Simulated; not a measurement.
# Cr3C2: one candidate structure, part 2 of 4

Aim: relax Cr3C2 from this start, structure listed in a database for this formula (Cmcm, No. 63), and see where it ends.

DFT PBE, scalar-relativistic, plane waves, PAW. Earlier steps stand in the parts before.

### 3 Rough relaxation on the coarse mesh

File input.yaml:

```yaml
crystal:
  lattice:
    - [1.405272605, -4.5913918, 0.0]
    - [1.405272605, 4.5913918, 0.0]
    - [0.0, 0.0, 6.84213668]
  atoms:
    - { symbol: Cr, position: [0.59916855, 0.40083145, 0.75] }
    - { symbol: Cr, position: [0.85687167, 0.14312833, 0.92950338] }
    - { symbol: Cr, position: [0.40083145, 0.59916855, 0.25] }
    - { symbol: Cr, position: [0.14312833, 0.85687167, 0.07049662] }
    - { symbol: Cr, position: [0.85687167, 0.14312833, 0.57049662] }
    - { symbol: Cr, position: [0.14312833, 0.85687167, 0.42950338] }
    - { symbol: C, position: [0.24416595, 0.75583405, 0.75] }
    - { symbol: C, position: [0.75583405, 0.24416595, 0.25] }
    - { symbol: C, position: [0.5, 0.5, 0.0] }
    - { symbol: C, position: [0.5, 0.5, 0.5] }
basis:
  ecutwfc: 420
kpoints:
  mp_grid: { grid: [6, 6, 4] }
hamiltonian:
  xc: pbe
scf:
  occupations: { method: gaussian, width: 0.1 }
  lower_state_search: "off"
output:
  forces: true
  stress: true
  eigenvalues: true
relax:
  adjacent_minimum: "off"
  f_tol: 0.04
  max_steps: 70
  cell: { stress_tol: 0.4 }
```

Run with:

```sh
$ dft run input.yaml --threads 4 --pin off --max-ram 10240MiB --backend cpu --events-out ev --progress --plain --runs-dir out
```

The program printed:

```text
Warning: RAYON_NUM_THREADS=4 ignored (pool sized by the plan → 4); use --threads N
Engine: dft, x86_64-unknown-linux-gnu
Pseudopotentials: kind: paw
Pseudopotential: Cr, paw, valence charge 14, recommended cutoff 420 eV (normal), Cr.paw
Pseudopotential: C, paw, valence charge 4, recommended cutoff 420 eV (normal), C.paw
Functional definition: PBE
  parameter kappa = 0.804
  parameter beta = 0.06672455060314922
  exchange = pbe_x(kappa = kappa, mu = beta*pi^2/3)
  correlation = pbe_c(beta = beta)
Crystal: 10 atoms, lattice volume = 88.293 Å³
Basis set: ecut = 420 eV, 1705 PW (Γ), exchange–correlation on 72×72×96 points (8 copies of the dense FFT grid, shifted against one another)
Bands: 60, of which v1, the nominal top of the filled ones, is band 50 counted from 1 (49 counted from 0)
Symmetry: 8 space group operations
Space group: Cmcm (ITA 63), of the structure as read, at distance tolerance 4.5e-5 Å
k-points: 39 of 144
Non-local potential: Cr, projectors of the file, l = 0: 3, l = 1: 2, l = 2: 3, l = 3: 1
Non-local potential: C, projectors of the file, l = 0: 2, l = 1: 2, l = 2: 1
PAW form: soft (Blöchl's): semilocal exchange-correlation on the pseudo side does not see the compensation charge
PAW one-centre angular grid: Cr, 590 points (default); XC on 64 Gauss nodes
PAW one-centre angular grid: C, 110 points (default); XC on 64 Gauss nodes
Initial density: superposition of atomic densities (neutral atoms: chi_scale 0, normalization atom), corrected by the library's trained network
Initial wavefunctions: pseudopotential atomic-orbital guess
Functional: x = pbe(κ = 0.804, μ = 0.2195149727645171), c = pbe(β = 0.06672455060314922)
SCF iter   1: F=—  HF=-21271.139705 eV  |F-HF|=—  |Δ(HF+E_count)|=         —  Δρ=1.15e-2  dr2=1.45e-1  ethr=1.77e-3  ⟨swp⟩=4.8  Hψ=7667  notcnv=0
preconditioner: auto → Kerker (q_TF=auto, 2.786 Å⁻¹)  [metal: Δε(μ)=0.017 eV  Ē_g=5.698 eV  σ=0.100 eV  W_gap=0.10  n_scr=30 (ndim 8)  ℏωp=28.5 eV  f_vac=0.000  D(μ)=6.87/eV (n_scr^D=80)]
SCF iter   2: F=—  HF=-21271.133465 eV  |F-HF|=—  |Δ(HF+E_count)|=   6.24e-3  Δρ=3.76e-3  dr2=1.40e-2  ethr=1.45e-4  ⟨swp⟩=1.0  Hψ=2691  notcnv=0
SCF iter   3: F=—  HF=-21271.133508 eV  |F-HF|=—  |Δ(HF+E_count)|=   4.25e-5  Δρ=1.10e-3  dr2=1.10e-3  ethr=1.40e-5  ⟨swp⟩=1.7  Hψ=2366  notcnv=0
SCF iter   4: F=—  HF=-21271.133537 eV  |F-HF|=—  |Δ(HF+E_count)|=   2.87e-5  Δρ=3.37e-4  dr2=9.94e-5  ethr=1.10e-6  ⟨swp⟩=2.0  Hψ=3096  notcnv=0
SCF iter   5: F=—  HF=-21271.133529 eV  |F-HF|=—  |Δ(HF+E_count)|=   7.77e-6  Δρ=1.73e-4  dr2=2.57e-5  ethr=9.94e-8  ⟨swp⟩=2.0  Hψ=3199  notcnv=0
SCF iter   6: F=—  HF=-21271.133523 eV  |F-HF|=—  |Δ(HF+E_count)|=   5.48e-6  Δρ=5.01e-5  dr2=3.19e-6  ethr=2.57e-8  ⟨swp⟩=2.0  Hψ=3170  notcnv=0
SCF iter   7: F=—  HF=-21271.133523 eV  |F-HF|=—  |Δ(HF+E_count)|=   1.66e-7  Δρ=1.90e-5  dr2=4.48e-7  ethr=3.19e-9  ⟨swp⟩=2.0  Hψ=2661  notcnv=0
SCF iter   8: F=-21271.133523 eV  HF=-21271.133523 eV  |F-HF|=6.52e-9  |Δ(HF+E_count)|=   6.97e-8  Δρ=3.97e-6  dr2=1.16e-8  ethr=1.00e-10  ⟨swp⟩=8.0  Hψ=7989  notcnv=0
SCF 1 converged in 8 iterations: F = -21271.133523 eV  dr2 = 1.16e-8
relax step   1: F+E_penalty+E_count = -21271.13352325 eV  Δ(F+E_penalty+E_count) = +0.000e0 eV  max|allowed force component| = 2.384e-1 eV/Å  Δτ_max = 0.0000 Å  P = +4.184 GPa  Ω = 88.293 Å³  (8 SCF iters, dr2 threshold 1.00e-7 eV, accepted)
Crystal: 10 atoms, lattice volume = 88.989 Å³
Basis set: ecut = 420 eV, 1729 PW (Γ), exchange–correlation on 72×72×96 points (8 copies of the dense FFT grid, shifted against one another)
Initial density: handed on by an earlier stage of this run
Initial wavefunctions: those handed on with the density
iter 1 solved again at ethr=9.71e-6 eV; its pass at ethr=3.10e-3 eV (dr2=9.71e-3 eV) is discarded
SCF iter   1: F=—  HF=-21271.149460 eV  |F-HF|=—  |Δ(HF+E_count)|=         —  Δρ=2.89e-3  dr2=8.82e-3  ethr=9.71e-6  ⟨swp⟩=1.6  Hψ=8554  notcnv=0
preconditioner: auto → Kerker (q_TF=auto, 2.782 Å⁻¹)  [metal: Δε(μ)=0.032 eV  Ē_g=5.647 eV  σ=0.100 eV  W_gap=0.18  n_scr=30 (ndim 8)  ℏωp=28.4 eV  f_vac=0.000  D(μ)=6.86/eV (n_scr^D=80)]
SCF iter   2: F=—  HF=-21271.147894 eV  |F-HF|=—  |Δ(HF+E_count)|=   1.57e-3  Δρ=7.85e-4  dr2=5.80e-4  ethr=8.82e-6  ⟨swp⟩=2.0  Hψ=3241  notcnv=0
SCF iter   3: F=—  HF=-21271.147815 eV  |F-HF|=—  |Δ(HF+E_count)|=   7.96e-5  Δρ=3.50e-4  dr2=1.32e-4  ethr=5.80e-7  ⟨swp⟩=2.0  Hψ=3248  notcnv=0
SCF iter   4: F=—  HF=-21271.147807 eV  |F-HF|=—  |Δ(HF+E_count)|=   7.77e-6  Δρ=1.37e-4  dr2=2.01e-5  ethr=1.32e-7  ⟨swp⟩=2.0  Hψ=3353  notcnv=0
SCF iter   5: F=—  HF=-21271.147803 eV  |F-HF|=—  |Δ(HF+E_count)|=   4.09e-6  Δρ=3.55e-5  dr2=1.37e-6  ethr=2.01e-8  ⟨swp⟩=2.0  Hψ=3342  notcnv=0
SCF iter   6: F=-21271.147803 eV  HF=-21271.147803 eV  |F-HF|=1.01e-7  |Δ(HF+E_count)|=   1.21e-7  Δρ=1.08e-5  dr2=1.12e-7  ethr=1.00e-9  ⟨swp⟩=5.1  Hψ=8427  notcnv=0
SCF 2 converged in 6 iterations: F = -21271.147803 eV  dr2 = 1.12e-7
relax step   2: F+E_penalty+E_count = -21271.14780263 eV  Δ(F+E_penalty+E_count) = -1.428e-2 eV  max|allowed force component| = 1.616e-1 eV/Å  Δτ_max = 0.0038 Å  P = +1.498 GPa  Ω = 88.989 Å³  energy of the carried Pulay correction = -1.426e-3 eV  (6 SCF iters, dr2 threshold 1.00e-6 eV, accepted)
Crystal: 10 atoms, lattice volume = 89.416 Å³
Basis set: ecut = 420 eV, 1745 PW (Γ), exchange–correlation on 72×72×96 points (8 copies of the dense FFT grid, shifted against one another)
iter 1 solved again at ethr=3.72e-6 eV; its pass at ethr=3.10e-3 eV (dr2=3.72e-3 eV) is discarded
SCF iter   1: F=—  HF=-21271.151850 eV  |F-HF|=—  |Δ(HF+E_count)|=         —  Δρ=1.82e-3  dr2=3.49e-3  ethr=3.72e-6  ⟨swp⟩=2.1  Hψ=8930  notcnv=0
preconditioner: auto → Kerker (q_TF=auto, 2.780 Å⁻¹)  [metal: Δε(μ)=0.036 eV  Ē_g=5.628 eV  σ=0.100 eV  W_gap=0.20  n_scr=30 (ndim 8)  ℏωp=28.3 eV  f_vac=0.000  D(μ)=6.98/eV (n_scr^D=80)]
SCF iter   2: F=—  HF=-21271.151296 eV  |F-HF|=—  |Δ(HF+E_count)|=   5.54e-4  Δρ=6.61e-4  dr2=4.60e-4  ethr=3.49e-6  ⟨swp⟩=2.0  Hψ=3193  notcnv=0
SCF iter   3: F=—  HF=-21271.151228 eV  |F-HF|=—  |Δ(HF+E_count)|=   6.72e-5  Δρ=2.97e-4  dr2=1.06e-4  ethr=4.60e-7  ⟨swp⟩=2.4  Hψ=3199  notcnv=0
SCF iter   4: F=—  HF=-21271.151212 eV  |F-HF|=—  |Δ(HF+E_count)|=   1.65e-5  Δρ=9.63e-5  dr2=1.05e-5  ethr=1.06e-7  ⟨swp⟩=2.0  Hψ=3293  notcnv=0
iter 5 did not close the SCF: its close was put off for the readings that it lacked (scf_convergence_deferred on its scf_iter line)
SCF iter   5: F=-21271.151209 eV  HF=-21271.151210 eV  |F-HF|=4.30e-7  |Δ(HF+E_count)|=   1.99e-6  Δρ=2.77e-5  dr2=7.08e-7  ethr=1.05e-8  ⟨swp⟩=2.0  Hψ=3340  notcnv=0
SCF iter   6: F=-21271.151210 eV  HF=-21271.151210 eV  |F-HF|=1.61e-7  |Δ(HF+E_count)|=   1.20e-8  Δρ=1.33e-5  dr2=1.73e-7  ethr=7.08e-10  ⟨swp⟩=2.0  Hψ=7463  notcnv=0
SCF 3 converged in 6 iterations: F = -21271.151210 eV  dr2 = 1.73e-7
relax step   3: F+E_penalty+E_count = -21271.15120974 eV  Δ(F+E_penalty+E_count) = -3.407e-3 eV  max|allowed force component| = 5.376e-2 eV/Å  Δτ_max = 0.0090 Å  P = -0.126 GPa  Ω = 89.416 Å³  energy of the carried Pulay correction = -2.294e-3 eV  (6 SCF iters, dr2 threshold 1.00e-6 eV, accepted)
Crystal: 10 atoms, lattice volume = 89.353 Å³
iter 1 solved again at ethr=1.50e-6 eV; its pass at ethr=3.10e-3 eV (dr2=1.50e-3 eV) is discarded
SCF iter   1: F=—  HF=-21271.151905 eV  |F-HF|=—  |Δ(HF+E_count)|=         —  Δρ=1.09e-3  dr2=1.45e-3  ethr=1.50e-6  ⟨swp⟩=2.0  Hψ=8834  notcnv=0
preconditioner: auto → Kerker (q_TF=auto, 2.780 Å⁻¹)  [metal: Δε(μ)=0.034 eV  Ē_g=5.642 eV  σ=0.100 eV  W_gap=0.19  n_scr=30 (ndim 8)  ℏωp=28.3 eV  f_vac=0.000  D(μ)=6.99/eV (n_scr^D=80)]
SCF iter   2: F=—  HF=-21271.151729 eV  |F-HF|=—  |Δ(HF+E_count)|=   1.76e-4  Δρ=4.82e-4  dr2=2.95e-4  ethr=1.45e-6  ⟨swp⟩=2.0  Hψ=2695  notcnv=0
SCF iter   3: F=—  HF=-21271.151670 eV  |F-HF|=—  |Δ(HF+E_count)|=   5.85e-5  Δρ=1.93e-4  dr2=5.23e-5  ethr=2.95e-7  ⟨swp⟩=2.1  Hψ=3030  notcnv=0
SCF iter   4: F=—  HF=-21271.151660 eV  |F-HF|=—  |Δ(HF+E_count)|=   1.03e-5  Δρ=6.25e-5  dr2=4.07e-6  ethr=5.23e-8  ⟨swp⟩=2.0  Hψ=3296  notcnv=0
SCF iter   5: F=—  HF=-21271.151659 eV  |F-HF|=—  |Δ(HF+E_count)|=   7.56e-7  Δρ=2.01e-5  dr2=3.08e-7  ethr=4.07e-9  ⟨swp⟩=2.0  Hψ=3332  notcnv=0
SCF iter   6: F=-21271.151659 eV  HF=-21271.151659 eV  |F-HF|=3.98e-8  |Δ(HF+E_count)|=   2.85e-8  Δρ=6.54e-6  dr2=5.03e-8  ethr=1.81e-10  ⟨swp⟩=4.1  Hψ=6897  notcnv=0
SCF 4 converged in 6 iterations: F = -21271.151659 eV  dr2 = 5.03e-8
relax step   4: F+E_penalty+E_count = -21271.15165898 eV  Δ(F+E_penalty+E_count) = -4.492e-4 eV  max|allowed force component| = 3.097e-2 eV/Å  Δτ_max = 0.0069 Å  P = +0.065 GPa  Ω = 89.353 Å³  energy of the carried Pulay correction = -2.167e-3 eV  (6 SCF iters, dr2 threshold 1.81e-7 eV, accepted)
Initial wavefunctions: pseudopotential atomic-orbital guess (no wavefunctions were taken with the density)
iter 1 solved again at ethr=9.34e-8 eV; its pass at ethr=3.10e-3 eV (dr2=9.34e-5 eV) is discarded
SCF iter   1: F=—  HF=-21271.153801 eV  |F-HF|=—  |Δ(HF+E_count)|=         —  Δρ=2.63e-4  dr2=1.77e-6  ethr=9.34e-8  ⟨swp⟩=3.3  Hψ=13533  notcnv=0
preconditioner: auto → Kerker (q_TF=auto, 2.780 Å⁻¹)  [metal: Δε(μ)=0.033 eV  Ē_g=5.640 eV  σ=0.100 eV  W_gap=0.19  n_scr=30 (ndim 8)  ℏωp=28.3 eV  f_vac=0.000  D(μ)=6.99/eV (n_scr^D=80)]
SCF iter   2: F=—  HF=-21271.153895 eV  |F-HF|=—  |Δ(HF+E_count)|=   9.39e-5  Δρ=1.34e-4  dr2=4.24e-7  ethr=1.77e-9  ⟨swp⟩=1.8  Hψ=2515  notcnv=0
SCF iter   3: F=—  HF=-21271.153926 eV  |F-HF|=—  |Δ(HF+E_count)|=   3.10e-5  Δρ=8.79e-6  dr2=2.32e-8  ethr=4.24e-10  ⟨swp⟩=2.6  Hψ=3368  notcnv=0
iter 4 did not close the SCF: its close was put off for the readings that it lacked (scf_convergence_deferred on its scf_iter line)
SCF iter   4: F=-21271.153926 eV  HF=-21271.153926 eV  |F-HF|=5.60e-10  |Δ(HF+E_count)|=   6.97e-8  Δρ=1.51e-6  dr2=1.54e-9  ethr=2.32e-11  ⟨swp⟩=2.2  Hψ=3504  notcnv=0
iter 5 did not close the SCF: its close was put off for the readings that it lacked (scf_convergence_deferred on its scf_iter line)
SCF iter   5: F=-21271.153926 eV  HF=-21271.153926 eV  |F-HF|=5.09e-11  |Δ(HF+E_count)|=  1.35e-10  Δρ=4.34e-7  dr2=1.76e-10  ethr=1.54e-12  ⟨swp⟩=2.0  Hψ=3341  notcnv=0
SCF iter   6: F=-21271.153926 eV  HF=-21271.153926 eV  |F-HF|=2.55e-11  |Δ(HF+E_count)|=  2.18e-11  Δρ=1.52e-7  dr2=3.52e-11  ethr=1.00e-12  ⟨swp⟩=2.1  Hψ=5484  notcnv=0
SCF 5 converged in 6 iterations: F = -21271.153926 eV  dr2 = 3.52e-11
relax step   5: F+E_penalty+E_count = -21271.15392646 eV  Δ(F+E_penalty+E_count) = -2.267e-3 eV  max|allowed force component| = 3.070e-2 eV/Å  Δτ_max = 0.0000 Å  P = +0.099 GPa  Ω = 89.353 Å³  stress off target by 1.83e-1 GPa  SCF on the basis re-selected at this cell (its energy is not comparable with the rows above)  (6 SCF iters)
basis re-selected at this cell: Δ(F+E_penalty+E_count) = -2.267e-3 eV, ΔP = +0.035 GPa vs the last step (what re-selecting the basis moved, of the pressure what is left beyond the Pulay correction that the steps carried, after the strain that the cell walked since its last selection, with what the two solves' SCF thresholds leave and, on support functions, any second-order correction that the steps lacked; it is no measure of the basis error at this ecutwfc). This SCF's stress stands 1.83e-1 GPa from its target on what of the cell is left free (relax.cell.stress_tol is 4.00e-1 GPa) and its largest allowed force component is 3.07e-2 eV/Å (relax.f_tol is 4.00e-2 eV/Å): within both
SCF converged after 6 iterations
Free energy (F): -21271.153926 eV
Harris-Foulkes:  -21271.153926 eV  (|F-HF|=2.55e-11)
Internal energy: -21271.118960 eV  (E = F + TS)
E sigma→0 (E₀):  -21271.136443 eV
Entropy (-TS):   -0.034966 eV (-3.497 meV/atom)
Fermi energy:    18.817538 eV
--- Per-component energies (eV) ---
  E_band       = -790.799277
  E_kinetic    = 2425.541693
  E_local      = -7635.871959  (includes V_loc(G=0)·N_el)
  E_nonlocal   = 576.643420
  E_hartree    = 3309.971577
  E_xc         = -1037.954237
  E_vxc        = -1318.058319  (∫ρ·V_xc dr)
  E_paw        = -7564.054889  (= ΣΔE_a)
  E_vpaw       = -1458.999525  (= ΣTr[D̂ρ^β])
  E_aug_tail   = 0.002162  (compensation charges beyond the density's cutoff)
  E_ewald      = -11345.396727
  E_smearing   = -0.034966  (= −TS)
  E_closure    = -0.000000  (closes the sum)
  Σ components = -21271.153926   (vs F -21271.153926, Δ=0.00e0)
--- Forces (eV/Å), atoms counted from 1 ---
  atom   1  Cr     0.00000000     0.00184674    -0.00000000
  atom   2  Cr     0.00000000    -0.00255212     0.03070121
  atom   3  Cr    -0.00000000    -0.00184674     0.00000000
  atom   4  Cr    -0.00000000     0.00255212    -0.03070121
  atom   5  Cr    -0.00000000    -0.00255212    -0.03070121
  atom   6  Cr     0.00000000     0.00255212     0.03070121
  atom   7  C      0.00000000     0.00691596    -0.00000000
  atom   8  C     -0.00000000    -0.00691596     0.00000000
  atom   9  C      0.00000000     0.00000000     0.00000000
  atom  10  C      0.00000000     0.00000000     0.00000000
  max |Σ_I F_I| component: 6.94e-18 eV/Å
--- Stress (GPa, compression-positive) ---
        0.182735       0.000000      -0.000000
        0.000000       0.061268      -0.000000
       -0.000000      -0.000000       0.053958
  P = ⅓ Tr σ = 0.0993 GPa (0.993 kbar)
--- Band table (eV; the first three rows and the last of 39) ---
  k-point 0: bands = ["-53.2822", "-53.2198", "-53.2069", "-53.1626", "-53.1438", "-53.1251", "-24.9562", "-24.8587", "-24.8429", "-24.7743", "-24.6621", "-24.6319", "-24.5868", "-24.5576", "-24.5422", "-24.5311", "-24.4932", "-24.4801", "-24.4763", "-24.3689", "-24.3620", "-24.3557", "-24.2836", "-24.1730", "4.6483", "6.5401", "6.5871", "7.8405", "11.4184", "12.8269", "13.0557", "13.0979", "13.6967", "14.0448", "14.3883", "14.5330", "14.5399", "14.8683", "15.2759", "15.8590", "16.4093", "16.5283", "16.7891", "17.1045", "17.2946", "17.6102", "17.6408", "17.8691", "18.1728", "18.4291", "18.5224", "18.7137", "19.2336", "19.4885", "19.4978", "19.5721", "19.6489", "19.9382", "20.1294", "20.1398"]
  k-point 1: bands = ["-53.2759", "-53.2359", "-53.1960", "-53.1687", "-53.1384", "-53.1255", "-24.9604", "-24.9214", "-24.7890", "-24.7833", "-24.6563", "-24.6225", "-24.5812", "-24.5509", "-24.5230", "-24.5156", "-24.5065", "-24.4883", "-24.4602", "-24.3780", "-24.3594", "-24.3551", "-24.2879", "-24.1979", "4.8058", "5.8811", "7.1438", "7.7686", "11.6305", "12.7776", "12.9043", "13.2311", "13.4886", "13.8548", "14.5555", "14.5631", "14.6170", "14.7548", "15.4294", "15.8085", "16.3828", "16.4237", "16.8329", "17.1039", "17.3427", "17.6150", "17.6651", "17.8174", "18.3047", "18.5046", "18.5107", "18.7277", "19.3184", "19.3285", "19.4923", "19.5469", "19.8059", "19.9548", "19.9755", "20.1151"]
  k-point 2: bands = ["-53.2586", "-53.2586", "-53.1819", "-53.1819", "-53.1297", "-53.1297", "-24.9577", "-24.9577", "-24.7817", "-24.7817", "-24.6311", "-24.6311", "-24.5669", "-24.5669", "-24.5063", "-24.5063", "-24.4862", "-24.4862", "-24.4287", "-24.4287", "-24.3557", "-24.3557", "-24.2542", "-24.2542", "5.2475", "5.2475", "7.5438", "7.5438", "12.1708", "12.1708", "13.1545", "13.1545", "13.5209", "13.5209", "14.6206", "14.6206", "14.7069", "14.7069", "15.6565", "15.6565", "16.3076", "16.3076", "17.0049", "17.0049", "17.4789", "17.4789", "17.7252", "17.7252", "18.5498", "18.5498", "18.6705", "18.6705", "19.2045", "19.2045", "19.5912", "19.5912", "19.7164", "19.7164", "20.0847", "20.0847"]
  k-point 38: bands = ["-53.2429", "-53.2429", "-53.1972", "-53.1972", "-53.1302", "-53.1302", "-24.9509", "-24.9509", "-24.7436", "-24.7436", "-24.5911", "-24.5911", "-24.5856", "-24.5856", "-24.5748", "-24.5748", "-24.4822", "-24.4822", "-24.4361", "-24.4361", "-24.3554", "-24.3554", "-24.2499", "-24.2499", "6.1809", "6.1809", "6.4977", "6.4977", "11.5236", "11.5236", "13.2562", "13.2562", "14.3520", "14.3520", "14.3663", "14.3663", "15.0060", "15.0060", "15.4706", "15.4706", "16.2107", "16.2107", "16.8672", "16.8672", "17.5216", "17.5216", "17.5536", "17.5536", "18.7971", "18.7971", "19.0699", "19.0699", "19.3974", "19.3974", "19.3985", "19.3985", "19.6452", "19.6452", "19.7970", "19.7970"]
--- Relaxed structure (4 steps of the walk, 4 accepted, 1 SCFs on fresh bases) ---
  F+E_penalty+E_count = -21271.15392646 eV   max|allowed force component| = 3.070e-2 eV/Å   (the final SCF, on the basis selected at the relaxed cell)
  cell:  # Å, volume = 89.3530 Å³
    - [1.4054926570205288, -4.606774577024424, -1.054745203119695e-33]
    - [1.4054926570205288, 4.606774577024424, 1.3282538007039697e-33]
    - [9.617736244745158e-34, 1.7755841368694954e-33, 6.900072767691731]
  atoms:
    - { symbol: Cr, position: [0.5991703987902707, 0.4008296012097293, 0.7499999999999999] }
    - { symbol: Cr, position: [0.8573678891020469, 0.1426321108979532, 0.9292863744114078] }
    - { symbol: Cr, position: [0.4008296012097293, 0.5991703987902707, 0.24999999999999997] }
    - { symbol: Cr, position: [0.1426321108979532, 0.8573678891020469, 0.0707136255885921] }
    - { symbol: Cr, position: [0.8573678891020469, 0.1426321108979532, 0.5707136255885922] }
    - { symbol: Cr, position: [0.1426321108979532, 0.8573678891020469, 0.4292863744114078] }
    - { symbol: C, position: [0.24631298465000084, 0.7536870153499992, 0.7499999999999999] }
    - { symbol: C, position: [0.7536870153499992, 0.24631298465000084, 0.24999999999999997] }
    - { symbol: C, position: [0.5, 0.5, 3.1930475564020316e-35] }
    - { symbol: C, position: [0.5, 0.5, 0.49999999999999994] }
```

Wall time 9.3 s (4 threads of Intel Xeon 6975P-C (Granite Rapids), shared host); peak memory 0.61 GiB.

Step by step:

```csv
step,energy from step 1 (eV/cell),largest force component (eV/Å),pressure (GPa),volume (Å³)
1,0.0000,0.2384,4.18,88.29
2,-0.0143,0.1616,1.50,88.99
3,-0.0177,0.0538,-0.13,89.42
4,-0.0181,0.0310,0.06,89.35
5,-0.0204,0.0307,0.10,89.35
```

Step 1 is the start. Step 5 repeats the geometry before it on a plane-wave basis chosen anew for that cell, so its energy need not be comparable with the rows above.

Lengths and angles in the start's conventional setting:

|  | before | after | change |
| --- | --- | --- | --- |
| a (Å) | 2.811 | 2.811 | 0.0 % |
| b (Å) | 9.183 | 9.214 | +0.3 % |
| c (Å) | 6.842 | 6.900 | +0.8 % |
| volume (Å³/atom) | 8.83 | 8.94 | +1.2 % |
| shortest distance (Å) | 1.936 | 1.952 | +0.8 % |
| space group (0.01 Å) | Cmcm | Cmcm | same |

Forces and stress were held to the start's 8 operations: a distortion of lower symmetry was not tested.

(Part 2 of 4 ends here.)
